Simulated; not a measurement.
# Ionisation of Pr²⁺: one atom, several choices of functional

Aim: the ionisation energy of Pr²⁺ ([Xe] 4f3) to Pr³⁺ ([Xe] 4f2) for each choice of functional, and which comes nearest the tabulated value.

Method: Dirac Kohn-Sham, spin-unpolarised, spherical densities, finite nucleus; open shells fill j = l - 1/2 first. Code: a radial shooting solver on a logarithmic mesh, Libxc functionals.

### Step 1. The system

- element: praseodymium (Z = 59)
- charge: +2
- electrons: 57
- configuration: [Xe] 4f3
- ion: Pr³⁺, [Xe] 4f2
- choices: BLYP; PW91; LDA (Slater exchange, Perdew-Wang correlation)

### Step 2. BLYP: Pr²⁺

Settings of this run:

```text
Z 59
configuration [Xe] 4f3
relativity Dirac
functional b88,lyp
spin unpolarised
j_filling energy
nucleus finite rms 4.8919 fm
c 137.035999084
```

Run with:

```
> python run_ks.py task.json out
```

The same process makes all the runs of this session.

### Step 3. BLYP: Pr³⁺

Input: that of step 2 with these lines changed.

```diff
@@ -1,3 +1,3 @@
 Z 59
-configuration [Xe] 4f3
+configuration [Xe] 4f2
 relativity Dirac
```

### Step 4. PW91: Pr²⁺

Settings of this run:

```text
Z 59
configuration [Xe] 4f3
relativity Dirac
functional pw91,pw91
spin unpolarised
j_filling energy
nucleus finite rms 4.8919 fm
c 137.035999084
```

### Step 5. PW91: Pr³⁺

Input: that of step 4 with these lines changed.

```diff
@@ -1,3 +1,3 @@
 Z 59
-configuration [Xe] 4f3
+configuration [Xe] 4f2
 relativity Dirac
```

### Step 6. LDA (Slater exchange, Perdew-Wang correlation): Pr²⁺

Settings of this run:

```text
Z 59
configuration [Xe] 4f3
relativity Dirac
functional lda,pw
spin unpolarised
j_filling energy
nucleus finite rms 4.8919 fm
c 137.035999084
```

### Step 7. LDA (Slater exchange, Perdew-Wang correlation): Pr³⁺

Input: that of step 6 with these lines changed.

```diff
@@ -1,3 +1,3 @@
 Z 59
-configuration [Xe] 4f3
+configuration [Xe] 4f2
 relativity Dirac
```

Before running it: what results should come out? Wanted: for each run, functional; E(Pr²⁺); Δ-SCF; −ε(HOMO); <r> HOMO; error.

**Answer**, as computed:

```tsv
functional	E(Pr²⁺) (hartree)	Δ-SCF (eV)	−ε(HOMO) (eV)	<r> HOMO (bohr)	error (eV)	time, both runs
BLYP	-9242.3216	21.499	13.795	1.145	-0.13	0.25 s
PW91	-9242.7199	21.754	14.022	1.140	+0.13	0.25 s
LDA (Slater exchange, Perdew-Wang correlation)	-9234.8162	21.973	14.213	1.135	+0.35	0.24 s
```

In words: The NIST Atomic Spectra Database lists 21.624 eV (measured). The smallest miss is that of BLYP (-0.13 eV), the largest that of LDA (Slater exchange, Perdew-Wang correlation) (+0.35 eV). The ionisation energies span 0.47 eV, the total energies of Pr²⁺ 215 eV: most of the change in the total cancels in the difference. Spin polarisation and multiplet splitting are left out, so open shells lie too high by an amount that depends on their filling.

**Sources of the measured values.**

NIST Atomic Spectra Database reports: ionisation energy of Pr²⁺ 21.6237 ± 0.0025 eV.

Time and hardware: 6 timed runs behind this took 0.12 to 0.13 s of wall time each (median 0.12 s), on one thread of AMD EPYC 7R43. The hosts were shared with other jobs.
